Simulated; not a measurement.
# TiAl: a line through a two-coordinate scan

How does the energy of TiAl (Pm-3m, No. 221; 2 atoms in the cell) vary with c/a of the conventional cell, at volume per atom = 15.09 Å³?

Computed with an electronic-structure code (DFT PBEsol, scalar-relativistic, plane waves, PAW, unless a step's input says otherwise).

**1. The starting structure**

The structure is cubic, space group Pm-3m (No. 221). The conventional cell has a = 3.156 Å, b = 3.156 Å, c = 3.156 Å, α = 90.00°, β = 90.00°, γ = 90.00°. Ti (site symmetry m-3m) is surrounded by 8 Al at 2.73 Å. Around Al (site symmetry m-3m) lie 8 Ti at 2.73 Å.

As a file:

```cif
data_structure
_symmetry_space_group_name_H-M 'P 1'
_symmetry_Int_Tables_number 1
_cell_length_a 3.1564
_cell_length_b 3.1564
_cell_length_c 3.1564
_cell_angle_alpha 90.000
_cell_angle_beta 90.000
_cell_angle_gamma 90.000
_cell_volume 31.45
loop_
_atom_site_label
_atom_site_type_symbol
_atom_site_fract_x
_atom_site_fract_y
_atom_site_fract_z
_atom_site_occupancy
Ti1 Ti 0.00000 0.00000 0.00000 1
Al1 Al 0.50000 0.50000 0.50000 1
```

It goes back to an entry of the Materials Project, which need not be the stable form.

It is the result of an earlier relaxation at this level (volume 15.72 Å³/atom; gap on the mesh: none (metal)).

**2. Plan of the line**

The energy is mapped over volume and the cell's shape.

The axes are (1) volume per atom: 5 values from 14.46 to 16.98 Å³; (2) c/a of the conventional cell: 7 values from 0.831 to 1.449.

Nothing else is relaxed (symmetry fixes all fractional coordinates). Energies count from the relaxed crystal. Points are written as (first, second).

**3. The run at (15.09 Å³, 0.831)**

input.yaml reads:

```yaml
crystal:
  lattice:
    - [3.3123028907, 0.0, 0.0]
    - [0.0, 3.3123028907, 0.0]
    - [0.0, 0.0, 2.7515300113]
  atoms:
    - { symbol: Ti, position: [0.0, 0.0, 0.0] }
    - { symbol: Al, position: [0.5, 0.5, 0.5] }
basis:
  ecutwfc: 520.0
kpoints:
  mp_grid: { grid: [16, 16, 16] }
hamiltonian:
  xc: pbesol
scf:
  occupations: { method: gaussian, width: 0.15 }
output:
  forces: true
  stress: true
  eigenvalues: true
```

The run is started by

```bash
> dft run input.yaml --threads 1 --pin off --max-ram 2048MiB --backend cpu --events-out ev --progress --plain --runs-dir out
```

The log of the run, shortened:

```text
Warning: RAYON_NUM_THREADS=1 ignored (pool sized by the plan → 1); use --threads N
[...]
Pseudopotentials: kind: paw
Pseudopotential: Ti, paw, valence charge 12, recommended cutoff 420 eV (normal), Ti.paw
Pseudopotential: Al, paw, valence charge 3, recommended cutoff 420 eV (normal), Al.paw
Functional definition: PBEsol
[...]
Crystal: 2 atoms, lattice volume = 30.188 Å³
Basis set: ecut = 520 eV, 787 PW (Γ), exchange–correlation on 50×50×48 points (8 copies of the dense FFT grid, shifted against one another)
Bands: 12, of which v1, the nominal top of the filled ones, is band 8 counted from 1 (7 counted from 0)
Symmetry: 16 space group operations
Space group: P4/mmm (ITA 123), of the structure as read, at distance tolerance 3.1e-5 Å
k-points: 405 of 4096
[...]
SCF iter   1: F=—  HF=-2998.984602 eV  |F-HF|=—  |Δ(HF+E_count)|=         —  Δρ=5.34e-3  dr2=6.02e-3  ethr=1.77e-3  ⟨swp⟩=5.0  Hψ=24372  notcnv=0
[...]
SCF iter   6: F=-2998.983071 eV  HF=-2998.983071 eV  |F-HF|=2.50e-10  |Δ(HF+E_count)|=   1.42e-8  Δρ=1.57e-6  dr2=4.93e-10  ethr=4.01e-10  ⟨swp⟩=2.3  Hψ=16675  notcnv=0
[...]
SCF converged after 6 iterations
Free energy (F): -2998.983071 eV
[...]
E sigma→0 (E₀):  -2998.969378 eV
Entropy (-TS):   -0.027386 eV (-13.693 meV/atom)
Fermi energy:    12.085136 eV
[...]
--- Forces (eV/Å), atoms counted from 1 ---
  atom   1  Ti    -0.00000000     0.00000000     0.00000000
  atom   2  Al     0.00000000     0.00000000     0.00000000
[...]
--- Stress (GPa, compression-positive) ---
        5.452067       0.000000       0.000000
        0.000000       5.452067       0.000000
        0.000000       0.000000       8.587512
  P = ⅓ Tr σ = 6.4972 GPa (64.972 kbar)
--- Band table (eV; the first three rows and the last of 405) ---
  k-point 0: bands = ["-44.2863", "-20.6824", "-20.6824", "-20.2958", "2.6340", "10.3437", "10.7201", "13.4650", "14.6990", "14.6990", "15.2373", "15.2373"]
[...]
```

It took 8.9 s on 1 thread of AMD EPYC 7R43 (Zen 3), shared host; peak memory 0.53 GiB.

Energy on the map's scale: 8 meV/atom.

**4. Point (15.09 Å³, 0.911)**

Changes to input.yaml since step 3:

```diff
@@ -2,5 +2,5 @@
   lattice:
-    - [3.3123028907, 0.0, 0.0]
-    - [0.0, 3.3123028907, 0.0]
-    - [0.0, 0.0, 2.7515300113]
+    - [3.2113863429, 0.0, 0.0]
+    - [0.0, 3.2113863429, 0.0]
+    - [0.0, 0.0, 2.9271786515]
   atoms:
```

The run is started by

```bash
> dft run input.yaml --threads 1 --pin off --max-ram 2048MiB --backend cpu --events-out ev --progress --plain --runs-dir out
```

The log of the run, shortened:

```text
Warning: RAYON_NUM_THREADS=1 ignored (pool sized by the plan → 1); use --threads N
[...]
Pseudopotentials: kind: paw
Pseudopotential: Ti, paw, valence charge 12, recommended cutoff 420 eV (normal), Ti.paw
Pseudopotential: Al, paw, valence charge 3, recommended cutoff 420 eV (normal), Al.paw
Functional definition: PBEsol
[...]
Crystal: 2 atoms, lattice volume = 30.188 Å³
Basis set: ecut = 520 eV, 799 PW (Γ), exchange–correlation on 48×48×48 points (8 copies of the dense FFT grid, shifted against one another)
Bands: 12, of which v1, the nominal top of the filled ones, is band 8 counted from 1 (7 counted from 0)
Symmetry: 16 space group operations
Space group: P4/mmm (ITA 123), of the structure as read, at distance tolerance 3.1e-5 Å
k-points: 405 of 4096
[...]
SCF iter   1: F=—  HF=-2998.993080 eV  |F-HF|=—  |Δ(HF+E_count)|=         —  Δρ=4.57e-3  dr2=1.02e-2  ethr=1.77e-3  ⟨swp⟩=5.0  Hψ=24834  notcnv=0
[...]
SCF iter   6: F=-2998.990103 eV  HF=-2998.990103 eV  |F-HF|=8.05e-10  |Δ(HF+E_count)|=   1.19e-8  Δρ=2.71e-6  dr2=1.66e-9  ethr=3.04e-10  ⟨swp⟩=2.3  Hψ=17366  notcnv=0
[...]
SCF converged after 6 iterations
Free energy (F): -2998.990103 eV
[...]
E sigma→0 (E₀):  -2998.975666 eV
Entropy (-TS):   -0.028874 eV (-14.437 meV/atom)
Fermi energy:    12.149223 eV
[...]
--- Forces (eV/Å), atoms counted from 1 ---
  atom   1  Ti    -0.00000000     0.00000000     0.00000000
  atom   2  Al    -0.00000000    -0.00000000    -0.00000000
[...]
--- Stress (GPa, compression-positive) ---
        5.903636       0.000000       0.000000
        0.000000       5.903636       0.000000
        0.000000       0.000000       4.930685
  P = ⅓ Tr σ = 5.5793 GPa (55.793 kbar)
--- Band table (eV; the first three rows and the last of 405) ---
  k-point 0: bands = ["-44.2973", "-20.6509", "-20.6509", "-20.4875", "2.6594", "10.4801", "10.7020", "13.8055", "14.3664", "14.3664", "16.0596", "16.0596"]
[...]
```

Wall time 7.7 s (1 thread of AMD EPYC 7R43 (Zen 3), shared host); peak memory 0.53 GiB.

Energy on the map's scale: 4.3 meV/atom.

**5. The run at (15.09 Å³, 1.000)**

Changes to input.yaml since step 4:

```diff
@@ -2,5 +2,5 @@
   lattice:
-    - [3.2113863429, 0.0, 0.0]
-    - [0.0, 3.2113863429, 0.0]
-    - [0.0, 0.0, 2.9271786515]
+    - [3.1137096581, 0.0, 0.0]
+    - [0.0, 3.1137096581, 0.0]
+    - [0.0, 0.0, 3.1137096581]
   atoms:
```

The run is started by

```bash
> dft run input.yaml --threads 1 --pin off --max-ram 2048MiB --backend cpu --events-out ev --progress --plain --runs-dir out
```

The log of the run, shortened:

```text
[...]
SCF converged after 6 iterations
Free energy (F): -2998.978505 eV
[...]
E sigma→0 (E₀):  -2998.965384 eV
Entropy (-TS):   -0.026242 eV (-13.121 meV/atom)
Fermi energy:    12.199620 eV
[...]
--- Forces (eV/Å), atoms counted from 1 ---
  atom   1  Ti    -0.00000000    -0.00000000    -0.00000000
  atom   2  Al     0.00000000     0.00000000     0.00000000
[...]
--- Stress (GPa, compression-positive) ---
        5.272789       0.000000       0.000000
        0.000000       5.272789      -0.000000
        0.000000       0.000000       5.272789
  P = ⅓ Tr σ = 5.2728 GPa (52.728 kbar)
--- Band table (eV; the first three rows and the last of 165) ---
  k-point 0: bands = ["-44.3068", "-20.6145", "-20.6145", "-20.6145", "2.6669", "10.6094", "10.6094", "14.1400", "14.1400", "14.1400", "16.9174", "16.9174"]
[...]
```

Wall time 3.3 s (1 thread of AMD EPYC 7R43 (Zen 3), shared host); peak memory 0.42 GiB.

On the map this point reads 10 meV/atom.

**6. Grid point (15.09 Å³, 1.097)**

Changes to input.yaml since step 5:

```diff
@@ -2,5 +2,5 @@
   lattice:
-    - [3.1137096581, 0.0, 0.0]
-    - [0.0, 3.1137096581, 0.0]
-    - [0.0, 0.0, 3.1137096581]
+    - [3.0189971897, 0.0, 0.0]
+    - [0.0, 3.0189971897, 0.0]
+    - [0.0, 0.0, 3.3121418168]
   atoms:
```

The run is started by

```bash
> dft run input.yaml --threads 1 --pin off --max-ram 2048MiB --backend cpu --events-out ev --progress --plain --runs-dir out
```

The log of the run, shortened:

```text
Warning: RAYON_NUM_THREADS=1 ignored (pool sized by the plan → 1); use --threads N
[...]
Pseudopotentials: kind: paw
Pseudopotential: Ti, paw, valence charge 12, recommended cutoff 420 eV (normal), Ti.paw
Pseudopotential: Al, paw, valence charge 3, recommended cutoff 420 eV (normal), Al.paw
Functional definition: PBEsol
[...]
Crystal: 2 atoms, lattice volume = 30.188 Å³
Basis set: ecut = 520 eV, 813 PW (Γ), exchange–correlation on 48×48×50 points (8 copies of the dense FFT grid, shifted against one another)
Bands: 12, of which v1, the nominal top of the filled ones, is band 8 counted from 1 (7 counted from 0)
Symmetry: 16 space group operations
Space group: P4/mmm (ITA 123), of the structure as read, at distance tolerance 3.1e-5 Å
k-points: 405 of 4096
[...]
SCF iter   1: F=—  HF=-2999.023485 eV  |F-HF|=—  |Δ(HF+E_count)|=         —  Δρ=4.47e-3  dr2=1.02e-2  ethr=1.77e-3  ⟨swp⟩=5.0  Hψ=24831  notcnv=0
[...]
SCF iter   6: F=-2999.020475 eV  HF=-2999.020475 eV  |F-HF|=3.05e-10  |Δ(HF+E_count)|=   2.12e-8  Δρ=2.30e-6  dr2=1.09e-9  ethr=4.86e-10  ⟨swp⟩=2.4  Hψ=16628  notcnv=0
[...]
SCF converged after 6 iterations
Free energy (F): -2999.020475 eV
[...]
E sigma→0 (E₀):  -2999.006692 eV
Entropy (-TS):   -0.027566 eV (-13.783 meV/atom)
Fermi energy:    12.127440 eV
[...]
--- Forces (eV/Å), atoms counted from 1 ---
  atom   1  Ti    -0.00000000     0.00000000     0.00000000
  atom   2  Al     0.00000000    -0.00000000    -0.00000000
[...]
--- Stress (GPa, compression-positive) ---
        2.959368       0.000000       0.000000
        0.000000       2.959368       0.000000
        0.000000       0.000000      10.164726
  P = ⅓ Tr σ = 5.3612 GPa (53.612 kbar)
--- Band table (eV; the first three rows and the last of 405) ---
  k-point 0: bands = ["-44.2999", "-20.6901", "-20.5550", "-20.5550", "2.6580", "10.4545", "10.7328", "14.0251", "14.0251", "14.4844", "15.2791", "17.8202"]
[...]
```

It took 7.8 s on 1 thread of AMD EPYC 7R43 (Zen 3), shared host; peak memory 0.52 GiB.

That is −11 meV/atom from the zero.

(Part 1 of 2 ends here.)
